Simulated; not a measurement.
RuRh: the effect of functional

RuRh:

```
Rh Ru
1.0
     2.76255    0.00000    0.00000
    -1.38128    2.39244    0.00000
     0.00000    0.00000    4.38267
Rh Ru
1 1
Cartesian
  1.3813 0.7975 0.0000
  0.0000 0.0000 2.1913
```

The cell comes from a database or a generator and needn't be the stable form of this composition.

The cell isn't the ideal one: volume scaled by 1.06.

Alike in all runs:

```yaml
Program: an electronic-structure code
Task: single point
Potentials_or_basis: all-electron LAPW, scalar-relativistic
Basis_error_allowed: 0.001 eV/atom
k_mesh: 11 × 11 × 6
Occupations: fermi-dirac, width 0.05 eV
Spin: no spin polarisation
```

Task: One run gave: pressure -26.0 GPa. Which functional did it use?
A. r2SCAN
B. PBEsol
C. LDA

Result: C.

```tsv
functional	cutoff	pressure (GPa)
LDA	269 eV (chosen from the basis error)	-26.0
PBEsol	270 eV (chosen from the basis error)	-20.6
r2SCAN	270 eV (chosen from the basis error)	-16.8
```

Time and hardware: 3 timed runs behind this (inputs of 2 atoms) needed 41 to 55 s of wall time each, on one thread of Intel Xeon at 2.7 GHz. The hosts were shared with other jobs. The program was a development build.
